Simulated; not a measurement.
# CH6SSi2: one molecule under many settings, part 2 of 2

Gaussian basis; the settings change from run to run.

**7. SPW92/cc-pVTZ**

This run has a point charge of 1.00 e beside it.

Contents of in.yaml:

```yaml
crystal:
  periodic: [false, false, false]
  atoms:
    - {symbol: C, position_ang: [-0.576707, 1.262134, 0.093251]}
    - {symbol: Si, position_ang: [-0.831310, -0.520086, -0.510280]}
    - {symbol: Si, position_ang: [1.324299, -0.855283, 0.279612]}
    - {symbol: S, position_ang: [0.830541, 1.008261, 1.253902]}
    - {symbol: H, position_ang: [-0.282671, 1.951333, -0.699479]}
    - {symbol: H, position_ang: [-1.419630, 1.691401, 0.636377]}
    - {symbol: H, position_ang: [-1.839852, -1.211985, 0.336059]}
    - {symbol: H, position_ang: [-1.218813, -0.677177, -1.940562]}
    - {symbol: H, position_ang: [2.458209, -0.749715, -0.680601]}
    - {symbol: H, position_ang: [1.639035, -1.950183, 1.234624]}
basis:
  gaussian: {orbitals: cc-pVTZ, point_charges: [{charge: 1.00, position_ang: [6.140, -0.538, -0.384]}]}
hamiltonian: {xc: {name: SPW92}}
```

Started as:

```sh
$ dft run in.yaml --threads 2 --pin off --events-out ev --progress --plain --max-ram 4352MiB
```

The log of the run:

```text
Functional definition: SPW92
  name "SPW92"
  cite "Dirac, Proc. Camb. Phil. Soc. 26, 376 (1930) doi:10.1017/S0305004100016108"
  cite "Slater, Phys. Rev. 81, 385 (1951) doi:10.1103/PhysRev.81.385"
  cite "Perdew & Wang, Phys. Rev. B 45, 13244 (1992) doi:10.1103/PhysRevB.45.13244"
  exchange = slater_x
  correlation = pw_c
1342 factors; their error is unknown
mean field evaluation 1: about -27608.0460 eV, gradient 5.7e1 eV
mean field evaluation 2: about -27589.3202 eV, gradient 9.3e1 eV
mean field evaluation 4: about -27615.9050 eV, gradient 6.2e0 eV
mean field evaluation 8: about -27616.0404 eV, gradient 2.7e-1 eV
mean field evaluation 16: about -27615.9778 eV, gradient 2.8e-4 eV
mean field -27615.97778805 eV, -1014.8684649287 hartree, gradient 1.6e-5 eV, S^2 0.000000; 0 other end points of the search recorded, 0 dependent functions left out
reference -27615.97782767 eV, -1014.8684663849 hartree; 28, 28 occupied and 188, 188 virtual orbitals, 1342 factors
Total energy: -27615.97782767 eV, -1014.8684663849 hartree
```

Run time: 0.75 s. Hardware: 2 threads of AMD EPYC 9B45, shared host.

**8. PBEsol/pcseg-2**

Options: a grid of angular degree 11.

Changes to in.yaml since step 7:

```diff
@@ -14,3 +14,4 @@
 basis:
-  gaussian: {orbitals: cc-pVTZ, point_charges: [{charge: 1.00, position_ang: [6.140, -0.538, -0.384]}]}
-hamiltonian: {xc: {name: SPW92}}
+  gaussian: {orbitals: pcseg-2, final_grid: {core_spheres: 5, valence_spheres: 4, degree: 11}}
+hamiltonian: {xc: {name: PBEsol}}
+output: {forces: true}
```

The command is unchanged.

The log of the run:

```text
Functional definition: PBEsol
  name "PBEsol"
  cite "Perdew et al., Phys. Rev. Lett. 100, 136406 (2008) doi:10.1103/PhysRevLett.100.136406"
  cite "Perdew, Burke & Ernzerhof, Phys. Rev. Lett. 77, 3865 (1996) doi:10.1103/PhysRevLett.77.3865"
  parent pbesol
  exchange = pbesol_x
  correlation = pbesol_c
1238 factors; their error is unknown
mean field evaluation 1: about -27652.7007 eV, gradient 6.0e1 eV
mean field evaluation 2: about -27630.5557 eV, gradient 9.9e1 eV
mean field evaluation 4: about -27661.5273 eV, gradient 6.1e0 eV
mean field evaluation 8: about -27661.6650 eV, gradient 9.1e-1 eV
mean field evaluation 16: about -27661.6093 eV, gradient 3.6e-4 eV
mean field -27661.60926495 eV, -1016.5453907746 hartree, gradient 5.4e-5 eV, S^2 0.000000; 0 other end points of the search recorded, 0 dependent functions left out
the calculation of the forces begins
reference -27661.60935888 eV, -1016.5453942267 hartree; 28, 28 occupied and 188, 188 virtual orbitals, 1238 factors
Total energy: -27661.60935888 eV, -1016.5453942267 hartree
Atom 0 at    -0.576707     1.262134     0.093251 Å, force     0.148664    -0.194658     0.083028 eV/Å
Atom 1 at    -0.831310    -0.520086    -0.510280 Å, force     0.237793     0.038073     0.017478 eV/Å
Atom 2 at     1.324299    -0.855283     0.279612 Å, force    -0.232605     0.046538    -0.026964 eV/Å
Atom 3 at     0.830541     1.008261     1.253902 Å, force    -0.006675     0.125867     0.108351 eV/Å
Atom 4 at    -0.282671     1.951333    -0.699479 Å, force     0.091939     0.199864    -0.232808 eV/Å
Atom 5 at    -1.419630     1.691401     0.636377 Å, force    -0.233539     0.085896     0.164992 eV/Å
Atom 6 at    -1.839852    -1.211985     0.336059 Å, force    -0.138375    -0.092929     0.110119 eV/Å
Atom 7 at    -1.218813    -0.677177    -1.940562 Å, force    -0.080587    -0.046871    -0.197953 eV/Å
Atom 8 at     2.458209    -0.749715    -0.680601 Å, force     0.152233    -0.002222    -0.160098 eV/Å
Atom 9 at     1.639035    -1.950183     1.234624 Å, force     0.061151    -0.159558     0.133855 eV/Å
Dipole moment:    -0.179017    -0.078014    -0.239373 e Å
```

Run time: 0.95 s. Hardware: 2 threads of AMD EPYC 9B45, shared host.

Largest force 0.320 eV/Å, dipole 1.48 D.

**9. SPW92/aug-pcseg-2**

Changes to in.yaml since step 8:

```diff
@@ -14,4 +14,3 @@
 basis:
-  gaussian: {orbitals: pcseg-2, final_grid: {core_spheres: 5, valence_spheres: 4, degree: 11}}
-hamiltonian: {xc: {name: PBEsol}}
-output: {forces: true}
+  gaussian: {orbitals: aug-pcseg-2}
+hamiltonian: {xc: {name: SPW92}}
```

Same command.

The log of the run:

```text
Functional definition: SPW92
  name "SPW92"
  cite "Dirac, Proc. Camb. Phil. Soc. 26, 376 (1930) doi:10.1017/S0305004100016108"
  cite "Slater, Phys. Rev. 81, 385 (1951) doi:10.1103/PhysRev.81.385"
  cite "Perdew & Wang, Phys. Rev. B 45, 13244 (1992) doi:10.1103/PhysRevB.45.13244"
  exchange = slater_x
  correlation = pw_c
1564 factors; their error is unknown
mean field evaluation 1: about -27605.5797 eV, gradient 6.7e1 eV
mean field evaluation 2: about -27575.4523 eV, gradient 1.1e2 eV
mean field evaluation 4: about -27616.2734 eV, gradient 8.3e0 eV
mean field evaluation 8: about -27616.4941 eV, gradient 3.2e-1 eV
mean field evaluation 16: about -27616.4593 eV, gradient 4.3e-4 eV
mean field -27616.45926268 eV, -1014.8861587950 hartree, gradient 2.9e-5 eV, S^2 0.000000; 0 other end points of the search recorded, 0 dependent functions left out
reference -27616.45933840 eV, -1014.8861615778 hartree; 28, 28 occupied and 306, 306 virtual orbitals, 1564 factors
Total energy: -27616.45933840 eV, -1014.8861615778 hartree
```

It took 1.6 s on 2 threads of AMD EPYC 9B45, shared host; peak memory 0.58 GiB.

**10. PBEsol/cc-pVDZ**

Options: D3(BJ) dispersion, relativity set to scalar.

Changes to in.yaml since step 9:

```diff
@@ -14,3 +14,4 @@
 basis:
-  gaussian: {orbitals: aug-pcseg-2}
-hamiltonian: {xc: {name: SPW92}}
+  gaussian: {orbitals: cc-pVDZ}
+hamiltonian: {xc: {name: PBEsol}, dispersion: d3bj, pseudopotentials: {relativity: scalar}}
+output: {forces: true}
```

The command is unchanged.

The log of the run:

```text
Functional definition: PBEsol
  name "PBEsol"
  cite "Perdew et al., Phys. Rev. Lett. 100, 136406 (2008) doi:10.1103/PhysRevLett.100.136406"
  cite "Perdew, Burke & Ernzerhof, Phys. Rev. Lett. 77, 3865 (1996) doi:10.1103/PhysRevLett.77.3865"
  parent pbesol
  exchange = pbesol_x
  correlation = pbesol_c
1255 factors; their error is unknown
mean field evaluation 1: about -27709.6908 eV, gradient 4.7e1 eV
mean field evaluation 2: about -27697.2839 eV, gradient 7.7e1 eV
mean field evaluation 4: about -27715.3591 eV, gradient 3.4e0 eV
mean field evaluation 8: about -27715.4043 eV, gradient 1.2e-1 eV
mean field evaluation 16: about -27715.3722 eV, gradient 7.8e-5 eV
mean field -27715.37223477 eV, -1018.5211434738 hartree, gradient 3.4e-5 eV, S^2 0.000000; 0 other end points of the search recorded, 0 dependent functions left out
the calculation of the forces begins
reference -27715.37227460 eV, -1018.5211449375 hartree; 28, 28 occupied and 70, 70 virtual orbitals, 1255 factors
Total energy: -27715.49469109 eV, -1018.5256436605 hartree
Relativity: scalar
Atom 0 at    -0.576707     1.262134     0.093251 Å, force     0.163666    -0.314549     0.077007 eV/Å
Atom 1 at    -0.831310    -0.520086    -0.510280 Å, force     0.165377    -0.080967    -0.055289 eV/Å
Atom 2 at     1.324299    -0.855283     0.279612 Å, force    -0.179592    -0.140845    -0.177108 eV/Å
Atom 3 at     0.830541     1.008261     1.253902 Å, force     0.181233     0.418690     0.507076 eV/Å
Atom 4 at    -0.282671     1.951333    -0.699479 Å, force     0.170946     0.416393    -0.507315 eV/Å
Atom 5 at    -1.419630     1.691401     0.636377 Å, force    -0.535387     0.264909     0.330716 eV/Å
Atom 6 at    -1.839852    -1.211985     0.336059 Å, force    -0.280988    -0.201920     0.260991 eV/Å
Atom 7 at    -1.218813    -0.677177    -1.940562 Å, force    -0.114161    -0.055984    -0.429385 eV/Å
Atom 8 at     2.458209    -0.749715    -0.680601 Å, force     0.345057     0.031448    -0.306219 eV/Å
Atom 9 at     1.639035    -1.950183     1.234624 Å, force     0.083849    -0.337176     0.299529 eV/Å
Dipole moment:    -0.166611    -0.055229    -0.215485 e Å
```

Wall time 0.75 s (2 threads of AMD EPYC 9B45, shared host).

Largest force 0.683 eV/Å, dipole 1.33 D.

**11. The runs in one table**

```tsv
level	charge	multiplicity	geometry	functions	energy (eV)	time
revPBE0/def2-TZVP	0	3	shaken	178	-27717.848	15 s
RPA/def2-mTZVPP	0	1	relaxed	130	-27691.146	1.4 s
B97/x2c-TZVPPall	0	1	relaxed	241	-27786.282	11 s
HF/def2-TZVPP	0	1	relaxed	241	-27668.863	1.1 s
HF/aug-pcseg-2	-1	2	shaken, point charge	334	-27670.520	15 s
SPW92/cc-pVTZ	0	1	relaxed, point charge	216	-27615.978	0.75 s
PBEsol/pcseg-2	0	1	relaxed	216	-27661.609	0.95 s
SPW92/aug-pcseg-2	0	1	relaxed	334	-27616.459	1.6 s
PBEsol/cc-pVDZ	0	1	relaxed	98	-27715.495	0.75 s
```

**12. Results**

The summary covers parts 1 to 2.

```
                                         quantity                    value
                                             runs                        9
                                         quickest    SPW92/cc-pVTZ, 0.75 s
                                          slowest  revPBE0/def2-TZVP, 15 s
spread of total energies, same state and geometry                 169.8 eV
                  dipole, same state and geometry           1.33 to 1.48 D
```

In words: revPBE0/def2-TZVP took 20 times as long as SPW92/cc-pVTZ. The jobs differ in tasks and options as well as level. The totals spread over 170 eV; they can't be compared across methods or bases. Some of these runs are scalar-relativistic and others not, which shifts the totals of all-electron atoms past neon by eV; core potentials, where a basis has them, take the core out of the total altogether. At the PBE0-D4/def2-TZVP geometry and in the same state, runs without warnings or point charges leave forces up to 0.68 eV/Å (PBEsol/cc-pVDZ). At that geometry and state the dipole changes by 11 % between the lowest and highest value.
